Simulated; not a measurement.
# ZnNi: further runs on the relaxed cell, part 3 of 4

This session takes ZnNi and sets out to see whether it has a gap, which orbitals make up the states near it and how charge is shared, repeat the electronic structure at other levels of theory and relax it again with other functionals.

DFT PBE, scalar-relativistic, plane waves, PAW. Steps at another level of theory say so in their titles or inputs.

### Step 6. The cell under LDA

input.yaml reads:

```yaml
crystal:
  lattice:
    - [2.7134435372, 0.0, 0.0]
    - [0.0, 2.7134435372, 0.0]
    - [0.0, 0.0, 3.2795748022]
  atoms:
    - { symbol: Zn, position: [0.5, 0.5, 0.5] }
    - { symbol: Ni, position: [0.0, 0.0, 0.0] }
basis:
  ecutwfc: 420
kpoints:
  mp_grid: { grid: [16, 16, 14] }
hamiltonian:
  xc: lda
scf:
  occupations: { method: gaussian, width: 0.1 }
output:
  forces: true
  stress: true
  eigenvalues: true
relax:
  adjacent_minimum: "off"
  f_tol: 0.005
  max_steps: 50
  cell: { stress_tol: 0.05 }
```

Output:

```text
Warning: RAYON_NUM_THREADS=1 ignored (pool sized by the plan → 1); use --threads N
Engine: dft, aarch64-unknown-linux-gnu
Pseudopotentials: kind: paw
Pseudopotential: Zn, paw, valence charge 12, recommended cutoff 420 eV (normal), Zn.paw
Pseudopotential: Ni, paw, valence charge 18, recommended cutoff 420 eV (normal), Ni.paw
Functional definition: SPW92
  exchange = slater_x
  correlation = pw_c
Crystal: 2 atoms, lattice volume = 24.147 Å³
Basis set: ecut = 420 eV, 471 PW (Γ)
Bands: 19, of which v1, the nominal top of the filled ones, is band 15 counted from 1 (14 counted from 0)
Symmetry: 16 space group operations
Space group: P4/mmm (ITA 123), of the structure as read, at distance tolerance 2.9e-5 Å
k-points: 360 of 3584
Non-local potential: Zn, projectors of the file, l = 0: 2, l = 1: 2, l = 2: 3, l = 3: 1
Non-local potential: Ni, projectors of the file, l = 0: 3, l = 1: 2, l = 2: 3, l = 3: 1
PAW form: soft (Blöchl's): semilocal exchange-correlation on the pseudo side does not see the compensation charge
PAW frozen core: Zn, regenerated for the run's functional, and the local potential with it (the file was generated under x = pbe(κ = 0.804, μ = 0.2195149727645171), c = pbe(β = 0.06672455060314922))
PAW frozen core: Ni, regenerated for the run's functional, and the local potential with it (the file was generated under x = pbe(κ = 0.804, μ = 0.2195149727645171), c = pbe(β = 0.06672455060314922))
PAW one-centre angular grid: Zn, 590 points (default); XC on 64 Gauss nodes
PAW one-centre angular grid: Ni, 590 points (default); XC on 64 Gauss nodes
Initial density: superposition of atomic densities (neutral atoms: chi_scale 0, normalization atom), corrected by the library's trained network
Initial wavefunctions: pseudopotential atomic-orbital guess
Functional: x = slater, c = lda
SCF iter   1: F=—  HF=-9020.148105 eV  |F-HF|=—  |Δ(HF+E_count)|=         —  Δρ=2.42e-2  dr2=7.74e-2  ethr=1.77e-3  ⟨swp⟩=5.2  Hψ=30027  notcnv=0
preconditioner: auto → none  [metal: Δε(μ)=0.011 eV  Ē_g=11.228 eV  σ=0.100 eV  W_gap=0.06  n_scr=6 (ndim 8)  ℏωp=35.4 eV  f_vac=0.000  D(μ)=0.63/eV (n_scr^D=2)  sad-step TF]
SCF iter   2: F=—  HF=-9020.139486 eV  |F-HF|=—  |Δ(HF+E_count)|=   8.62e-3  Δρ=1.03e-2  dr2=1.58e-2  ethr=2.58e-4  ⟨swp⟩=2.0  Hψ=10966  notcnv=0  defer=37
SCF iter   3: F=—  HF=-9020.137971 eV  |F-HF|=—  |Δ(HF+E_count)|=   1.52e-3  Δρ=1.94e-3  dr2=4.34e-4  ethr=5.27e-5  ⟨swp⟩=1.2  Hψ=7049  notcnv=0  defer=37
SCF iter   4: F=—  HF=-9020.137766 eV  |F-HF|=—  |Δ(HF+E_count)|=   2.05e-4  Δρ=5.11e-4  dr2=3.35e-5  ethr=1.45e-6  ⟨swp⟩=2.0  Hψ=9969  notcnv=0  defer=37
SCF iter   5: F=—  HF=-9020.137752 eV  |F-HF|=—  |Δ(HF+E_count)|=   1.37e-5  Δρ=9.19e-5  dr2=4.96e-7  ethr=1.12e-7  ⟨swp⟩=2.1  Hψ=9824  notcnv=0  defer=37
SCF iter   6: F=-9020.137752 eV  HF=-9020.137752 eV  |F-HF|=1.78e-10  |Δ(HF+E_count)|=   2.32e-7  Δρ=1.80e-5  dr2=2.69e-8  ethr=3.33e-10  ⟨swp⟩=6.6  Hψ=35018  notcnv=0
SCF 1 converged in 6 iterations: F = -9020.137752 eV  dr2 = 2.69e-8
relax step   1: F+E_penalty+E_count = -9020.13775162 eV  Δ(F+E_penalty+E_count) = +0.000e0 eV  max|allowed force component| = 3.106e-30 eV/Å  Δτ_max = 0.0000 Å  P = -13.756 GPa  Ω = 24.147 Å³  (6 SCF iters, dr2 threshold 1.00e-7 eV, accepted)
Crystal: 2 atoms, lattice volume = 22.896 Å³
Basis set: ecut = 420 eV, 455 PW (Γ)
Initial density: handed on by an earlier stage of this run
Initial wavefunctions: those handed on with the density
iter 1 solved again at ethr=2.65e-5 eV; its pass at ethr=3.10e-3 eV (dr2=7.95e-3 eV) is discarded
SCF iter   1: F=—  HF=-9020.221199 eV  |F-HF|=—  |Δ(HF+E_count)|=         —  Δρ=6.72e-3  dr2=8.16e-3  ethr=2.65e-5  ⟨swp⟩=1.5  Hψ=38209  notcnv=0
preconditioner: auto → none  [metal: Δε(μ)=0.029 eV  Ē_g=11.641 eV  σ=0.100 eV  W_gap=0.16  n_scr=6 (ndim 8)  ℏωp=36.4 eV  f_vac=0.000  D(μ)=0.58/eV (n_scr^D=2)]
SCF iter   2: F=—  HF=-9020.218587 eV  |F-HF|=—  |Δ(HF+E_count)|=   2.61e-3  Δρ=1.00e-3  dr2=9.25e-5  ethr=2.65e-5  ⟨swp⟩=2.0  Hψ=11974  notcnv=0
SCF iter   3: F=—  HF=-9020.218281 eV  |F-HF|=—  |Δ(HF+E_count)|=   3.06e-4  Δρ=7.16e-4  dr2=1.04e-4  ethr=3.08e-7  ⟨swp⟩=2.4  Hψ=12213  notcnv=0
SCF iter   4: F=—  HF=-9020.218240 eV  |F-HF|=—  |Δ(HF+E_count)|=   4.15e-5  Δρ=2.32e-4  dr2=1.11e-5  ethr=3.08e-7  ⟨swp⟩=2.5  Hψ=9422  notcnv=0
SCF iter   5: F=—  HF=-9020.218235 eV  |F-HF|=—  |Δ(HF+E_count)|=   4.53e-6  Δρ=4.49e-5  dr2=3.67e-7  ethr=3.70e-8  ⟨swp⟩=2.1  Hψ=9413  notcnv=0
SCF iter   6: F=-9020.218235 eV  HF=-9020.218235 eV  |F-HF|=7.95e-9  |Δ(HF+E_count)|=   1.35e-7  Δρ=6.74e-6  dr2=8.72e-9  ethr=6.67e-10  ⟨swp⟩=5.8  Hψ=32236  notcnv=0
SCF 2 converged in 6 iterations: F = -9020.218235 eV  dr2 = 8.72e-9
relax step   2: F+E_penalty+E_count = -9020.21823516 eV  Δ(F+E_penalty+E_count) = -8.048e-2 eV  max|allowed force component| = 4.930e-32 eV/Å  Δτ_max = 0.0000 Å  P = -6.280 GPa  Ω = 22.896 Å³  energy of the carried Pulay correction = +6.962e-4 eV  (6 SCF iters, dr2 threshold 2.00e-7 eV, accepted)
Crystal: 2 atoms, lattice volume = 21.945 Å³
Basis set: ecut = 420 eV, 439 PW (Γ)
iter 1 solved again at ethr=1.85e-5 eV; its pass at ethr=3.10e-3 eV (dr2=5.55e-3 eV) is discarded
SCF iter   1: F=—  HF=-9020.236474 eV  |F-HF|=—  |Δ(HF+E_count)|=         —  Δρ=5.67e-3  dr2=5.66e-3  ethr=1.85e-5  ⟨swp⟩=1.5  Hψ=39646  notcnv=0
preconditioner: auto → none  [metal: Δε(μ)=0.013 eV  Ē_g=12.016 eV  σ=0.100 eV  W_gap=0.07  n_scr=6 (ndim 8)  ℏωp=37.2 eV  f_vac=0.000  D(μ)=0.53/eV (n_scr^D=2)]
SCF iter   2: F=—  HF=-9020.234655 eV  |F-HF|=—  |Δ(HF+E_count)|=   1.82e-3  Δρ=8.59e-4  dr2=6.38e-5  ethr=1.85e-5  ⟨swp⟩=2.0  Hψ=11381  notcnv=0
SCF iter   3: F=—  HF=-9020.234437 eV  |F-HF|=—  |Δ(HF+E_count)|=   2.18e-4  Δρ=6.15e-4  dr2=7.48e-5  ethr=2.13e-7  ⟨swp⟩=2.5  Hψ=12038  notcnv=0
SCF iter   4: F=—  HF=-9020.234409 eV  |F-HF|=—  |Δ(HF+E_count)|=   2.88e-5  Δρ=1.79e-4  dr2=6.69e-6  ethr=2.13e-7  ⟨swp⟩=2.2  Hψ=8799  notcnv=0
SCF iter   5: F=—  HF=-9020.234407 eV  |F-HF|=—  |Δ(HF+E_count)|=   2.05e-6  Δρ=4.21e-5  dr2=2.49e-7  ethr=2.23e-8  ⟨swp⟩=2.0  Hψ=9583  notcnv=0
SCF iter   6: F=-9020.234407 eV  HF=-9020.234407 eV  |F-HF|=3.96e-9  |Δ(HF+E_count)|=   2.01e-7  Δρ=4.89e-6  dr2=4.59e-9  ethr=6.67e-10  ⟨swp⟩=5.8  Hψ=32520  notcnv=0
SCF 3 converged in 6 iterations: F = -9020.234407 eV  dr2 = 4.59e-9
relax step   3: F+E_penalty+E_count = -9020.23440682 eV  Δ(F+E_penalty+E_count) = -1.617e-2 eV  max|allowed force component| = 1.676e-30 eV/Å  Δτ_max = 0.0000 Å  P = +1.329 GPa  Ω = 21.945 Å³  energy of the carried Pulay correction = +1.250e-3 eV  (6 SCF iters, dr2 threshold 2.00e-7 eV, accepted)
Crystal: 2 atoms, lattice volume = 22.095 Å³
iter 1 solved again at ethr=5.68e-7 eV; its pass at ethr=3.10e-3 eV (dr2=1.70e-4 eV) is discarded
SCF iter   1: F=—  HF=-9020.235051 eV  |F-HF|=—  |Δ(HF+E_count)|=         —  Δρ=9.42e-4  dr2=1.57e-4  ethr=5.68e-7  ⟨swp⟩=2.0  Hψ=36746  notcnv=0
preconditioner: auto → none  [metal: Δε(μ)=0.023 eV  Ē_g=12.011 eV  σ=0.100 eV  W_gap=0.13  n_scr=6 (ndim 8)  ℏωp=37.1 eV  f_vac=0.000  D(μ)=0.54/eV (n_scr^D=2)]
SCF iter   2: F=—  HF=-9020.234999 eV  |F-HF|=—  |Δ(HF+E_count)|=   5.19e-5  Δρ=1.48e-4  dr2=1.88e-6  ethr=5.23e-7  ⟨swp⟩=2.0  Hψ=9193  notcnv=0
SCF iter   3: F=—  HF=-9020.234993 eV  |F-HF|=—  |Δ(HF+E_count)|=   5.85e-6  Δρ=1.06e-4  dr2=2.06e-6  ethr=6.25e-9  ⟨swp⟩=2.4  Hψ=11410  notcnv=0
iter 4 did not close the SCF: its close was put off for the readings that it lacked (scf_convergence_deferred on its scf_iter line)
SCF iter   4: F=-9020.234992 eV  HF=-9020.234992 eV  |F-HF|=5.87e-8  |Δ(HF+E_count)|=   8.15e-7  Δρ=2.08e-5  dr2=7.58e-8  ethr=6.25e-9  ⟨swp⟩=2.1  Hψ=8854  notcnv=0
iter 5 did not close the SCF: its close was put off for the readings that it lacked (scf_convergence_deferred on its scf_iter line)
SCF iter   5: F=-9020.234992 eV  HF=-9020.234992 eV  |F-HF|=3.82e-9  |Δ(HF+E_count)|=   3.72e-9  Δρ=6.77e-6  dr2=4.06e-9  ethr=2.53e-10  ⟨swp⟩=2.1  Hψ=10571  notcnv=0
SCF iter   6: F=-9020.234992 eV  HF=-9020.234992 eV  |F-HF|=1.40e-10  |Δ(HF+E_count)|=   7.04e-9  Δρ=8.66e-7  dr2=1.48e-10  ethr=1.35e-11  ⟨swp⟩=2.3  Hψ=24107  notcnv=0
SCF 4 converged in 6 iterations: F = -9020.234992 eV  dr2 = 1.48e-10
relax step   4: F+E_penalty+E_count = -9020.23499229 eV  Δ(F+E_penalty+E_count) = -5.855e-4 eV  max|allowed force component| = 0.000e0 eV/Å  Δτ_max = 0.0000 Å  P = -0.008 GPa  Ω = 22.095 Å³  energy of the carried Pulay correction = +1.160e-3 eV  (6 SCF iters, dr2 threshold 2.00e-7 eV, accepted)
Crystal: 2 atoms, lattice volume = 22.094 Å³
iter 1 solved again at ethr=1.74e-8 eV; its pass at ethr=3.10e-3 eV (dr2=5.23e-6 eV) is discarded
SCF iter   1: F=—  HF=-9020.235036 eV  |F-HF|=—  |Δ(HF+E_count)|=         —  Δρ=2.87e-4  dr2=7.18e-6  ethr=1.74e-8  ⟨swp⟩=3.0  Hψ=41197  notcnv=0
preconditioner: auto → none  [metal: Δε(μ)=0.020 eV  Ē_g=12.002 eV  σ=0.100 eV  W_gap=0.11  n_scr=6 (ndim 8)  ℏωp=37.1 eV  f_vac=0.000  D(μ)=0.53/eV (n_scr^D=2)]
SCF iter   2: F=—  HF=-9020.235033 eV  |F-HF|=—  |Δ(HF+E_count)|=   2.86e-6  Δρ=8.85e-5  dr2=5.16e-7  ethr=1.74e-8  ⟨swp⟩=2.4  Hψ=9956  notcnv=0
iter 3 did not close the SCF: its close was put off for the readings that it lacked (scf_convergence_deferred on its scf_iter line)
SCF iter   3: F=-9020.235033 eV  HF=-9020.235033 eV  |F-HF|=7.57e-9  |Δ(HF+E_count)|=   1.90e-7  Δρ=1.60e-5  dr2=1.82e-8  ethr=1.72e-9  ⟨swp⟩=2.4  Hψ=11606  notcnv=0
iter 4 did not close the SCF: its close was put off for the readings that it lacked (scf_convergence_deferred on its scf_iter line)
SCF iter   4: F=-9020.235033 eV  HF=-9020.235033 eV  |F-HF|=3.93e-9  |Δ(HF+E_count)|=  7.15e-10  Δρ=5.42e-6  dr2=3.11e-9  ethr=6.06e-11  ⟨swp⟩=2.1  Hψ=9971  notcnv=0
iter 5 did not close the SCF: its close was put off for the readings that it lacked (scf_convergence_deferred on its scf_iter line)
SCF iter   5: F=-9020.235033 eV  HF=-9020.235033 eV  |F-HF|=6.22e-10  |Δ(HF+E_count)|=  6.48e-10  Δρ=1.45e-6  dr2=2.49e-10  ethr=1.04e-11  ⟨swp⟩=2.0  Hψ=9492  notcnv=0
SCF iter   6: F=-9020.235033 eV  HF=-9020.235033 eV  |F-HF|=3.64e-12  |Δ(HF+E_count)|=  1.75e-10  Δρ=1.73e-7  dr2=3.06e-12  ethr=1.00e-12  ⟨swp⟩=2.1  Hψ=22236  notcnv=0
SCF 5 converged in 6 iterations: F = -9020.235033 eV  dr2 = 3.06e-12
relax step   5: F+E_penalty+E_count = -9020.23503289 eV  Δ(F+E_penalty+E_count) = -4.060e-5 eV  max|allowed force component| = 5.517e-29 eV/Å  Δτ_max = 0.0000 Å  P = +0.002 GPa  Ω = 22.094 Å³  energy of the carried Pulay correction = +1.158e-3 eV  (6 SCF iters, dr2 threshold 6.59e-8 eV, accepted)
Initial wavefunctions: pseudopotential atomic-orbital guess (no wavefunctions were taken with the density)
iter 1 solved again at ethr=1.86e-7 eV; its pass at ethr=3.10e-3 eV (dr2=5.58e-5 eV) is discarded
SCF iter   1: F=—  HF=-9020.233939 eV  |F-HF|=—  |Δ(HF+E_count)|=         —  Δρ=1.80e-4  dr2=1.61e-6  ethr=1.86e-7  ⟨swp⟩=3.1  Hψ=49882  notcnv=0
preconditioner: auto → none  [metal: Δε(μ)=0.019 eV  Ē_g=12.003 eV  σ=0.100 eV  W_gap=0.11  n_scr=6 (ndim 8)  ℏωp=37.1 eV  f_vac=0.000  D(μ)=0.53/eV (n_scr^D=2)]
SCF iter   2: F=—  HF=-9020.233944 eV  |F-HF|=—  |Δ(HF+E_count)|=   5.40e-6  Δρ=1.05e-4  dr2=7.81e-7  ethr=5.36e-9  ⟨swp⟩=2.5  Hψ=11755  notcnv=0
SCF iter   3: F=—  HF=-9020.233944 eV  |F-HF|=—  |Δ(HF+E_count)|=   2.31e-7  Δρ=4.23e-5  dr2=2.28e-7  ethr=2.60e-9  ⟨swp⟩=2.0  Hψ=9118  notcnv=0
SCF iter   4: F=—  HF=-9020.233944 eV  |F-HF|=—  |Δ(HF+E_count)|=   1.42e-7  Δρ=4.22e-6  dr2=1.50e-9  ethr=7.58e-10  ⟨swp⟩=2.0  Hψ=9576  notcnv=0
SCF iter   5: F=—  HF=-9020.233944 eV  |F-HF|=—  |Δ(HF+E_count)|=  4.27e-10  Δρ=1.07e-6  dr2=1.12e-10  ethr=5.00e-12  ⟨swp⟩=2.3  Hψ=11649  notcnv=0
SCF iter   6: F=-9020.233944 eV  HF=-9020.233944 eV  |F-HF|=1.82e-12  |Δ(HF+E_count)|=  4.18e-11  Δρ=3.79e-8  dr2=2.99e-13  ethr=1.00e-12  ⟨swp⟩=6.7  Hψ=36450  notcnv=0
SCF 6 converged in 6 iterations: F = -9020.233944 eV  dr2 = 2.99e-13
relax step   6: F+E_penalty+E_count = -9020.23394412 eV  Δ(F+E_penalty+E_count) = +1.089e-3 eV  max|allowed force component| = 6.405e-29 eV/Å  Δτ_max = 0.0000 Å  P = -0.001 GPa  Ω = 22.094 Å³  stress off target by 4.15e-3 GPa  SCF on the basis re-selected at this cell (its energy is not comparable with the rows above)  (6 SCF iters)
basis re-selected at this cell: Δ(F+E_penalty+E_count) = +1.089e-3 eV, ΔP = -0.003 GPa vs the last step (what re-selecting the basis moved, of the pressure what is left beyond the Pulay correction that the steps carried, after the strain that the cell walked since its last selection, with what the two solves' SCF thresholds leave and, on support functions, any second-order correction that the steps lacked; it is no measure of the basis error at this ecutwfc). The dense FFT grid was sized anew with the basis: this SCF ran on 18×18×24 points, the steps before it on 20×20×24, so part of this shift can come from that change (see relax.cell in the input reference). This SCF's stress stands 4.15e-3 GPa from its target on what of the cell is left free (relax.cell.stress_tol is 5.00e-2 GPa) and its largest allowed force component is 6.40e-29 eV/Å (relax.f_tol is 5.00e-3 eV/Å): within both
SCF converged after 6 iterations
Free energy (F): -9020.233944 eV
Harris-Foulkes:  -9020.233944 eV  (|F-HF|=1.82e-12)
Internal energy: -9020.231297 eV  (E = F + TS)
E sigma→0 (E₀):  -9020.232621 eV
Entropy (-TS):   -0.002647 eV (-1.323 meV/atom)
Fermi energy:    16.365787 eV
--- Per-component energies (eV) ---
  E_band       = -196.548021
  E_kinetic    = 420.304184
  E_local      = -4944.937140  (includes V_loc(G=0)·N_el)
  E_nonlocal   = 1254.575149
  E_hartree    = 2081.435960
  E_xc         = -222.987521
  E_vxc        = -166.619192  (∫ρ·V_xc dr)
  E_paw        = -3318.517432  (= ΣΔE_a)
  E_vpaw       = -922.743048  (= ΣTr[D̂ρ^β])
  E_aug_tail   = 0.000109  (compensation charges beyond the density's cutoff)
  E_ewald      = -4292.095868
  E_core_change = 1.991262  (= ΣΔE_core)
  E_smearing   = -0.002647  (= −TS)
  E_closure    = -0.000000  (closes the sum)
  Σ components = -9020.233944   (vs F -9020.233944, Δ=0.00e0)
--- Forces (eV/Å), atoms counted from 1 ---
  atom   1  Zn    -0.00000000     0.00000000     0.00000000
  atom   2  Ni     0.00000000    -0.00000000     0.00000000
  max |Σ_I F_I| component: 1.02e-28 eV/Å
--- Stress (GPa, compression-positive) ---
       -0.003233       0.000000      -0.000000
        0.000000      -0.003233      -0.000000
       -0.000000      -0.000000       0.004153
  P = ⅓ Tr σ = -0.0008 GPa (-0.008 kbar)
--- Band table (eV; the first three rows and the last of 360) ---
  k-point 0: bands = ["-85.8210", "-46.6897", "-46.6186", "-46.6186", "5.5865", "8.3160", "8.4096", "9.3320", "9.3320", "9.5589", "13.7544", "14.0038", "15.3829", "15.3829", "15.6666", "19.6392", "26.2202", "26.4967", "26.4967"]
  k-point 1: bands = ["-85.8210", "-46.6900", "-46.6185", "-46.6185", "5.6649", "8.3240", "8.4260", "9.3319", "9.3319", "9.5607", "13.7456", "13.9699", "15.3548", "15.3548", "15.6640", "19.1248", "26.6238", "26.6238", "26.8849"]
  k-point 2: bands = ["-85.8209", "-46.6911", "-46.6185", "-46.6185", "5.8970", "8.3464", "8.4744", "9.3315", "9.3315", "9.5659", "13.7207", "13.8467", "15.2775", "15.2775", "15.6569", "18.0057", "26.9963", "26.9963", "28.4625"]
  k-point 359: bands = ["-85.8097", "-46.6843", "-46.6775", "-46.6775", "8.3785", "8.6848", "8.6848", "9.6494", "9.9298", "12.6928", "12.9395", "12.9395", "15.4865", "16.0910", "21.9972", "22.0738", "22.0738", "22.1336", "22.1336"]
--- Relaxed structure (5 steps of the walk, 5 accepted, 1 SCFs on fresh bases) ---
  F+E_penalty+E_count = -9020.23394412 eV   max|allowed force component| = 6.405e-29 eV/Å   (the final SCF, on the basis selected at the relaxed cell)
  cell:  # Å, volume = 22.0936 Å³
    - [2.6345752125784077, 7.4581684458564425e-34, 0.0]
    - [7.4581684458564425e-34, 2.634575212578407, 0.0]
    - [0.0, 0.0, 3.183063944414028]
  atoms:
    - { symbol: Zn, position: [0.5, 0.5, 0.5000000000000001] }
    - { symbol: Ni, position: [8.317656596266367e-37, -1.3862760993777277e-37, 0.0] }
```

Wall time 60 s (1 thread of an Arm CPU, shared host); peak memory 0.44 GiB.

Step by step:

```csv
step,energy from step 1 (eV/cell),largest force component (eV/Å),pressure (GPa),volume (Å³)
1,0.0000,0.0000,-13.76,24.15
2,-0.0805,0.0000,-6.28,22.90
3,-0.0967,0.0000,1.33,21.94
4,-0.0972,0.0000,-0.01,22.10
5,-0.0973,0.0000,0.00,22.09
6,-0.0962,0.0000,0.00,22.09
```

Step 1 is the start. Step 6 repeats the geometry before it on a plane-wave basis chosen anew for that cell, so its energy need not be comparable with the rows above.

|  | before | after | change |
| --- | --- | --- | --- |
| a (Å) | 2.713 | 2.635 | -2.9 % |
| b (Å) | 2.713 | 2.635 | -2.9 % |
| c (Å) | 3.280 | 3.183 | -2.9 % |
| volume (Å³/atom) | 12.07 | 11.05 | -8.5 % |
| shortest distance (Å) | 2.524 | 2.450 | -2.9 % |
| space group (0.01 Å) | P4/mmm | P4/mmm | same |

The run keeps the 16 symmetry operations of the start, so it could not have lowered the symmetry.

(Continued in part 4 of 4.)

Hardware for the timed runs behind this: 1 to 2 threads of Arm Neoverse N1 (where recorded). Some machines were shared, and the program was a development build.
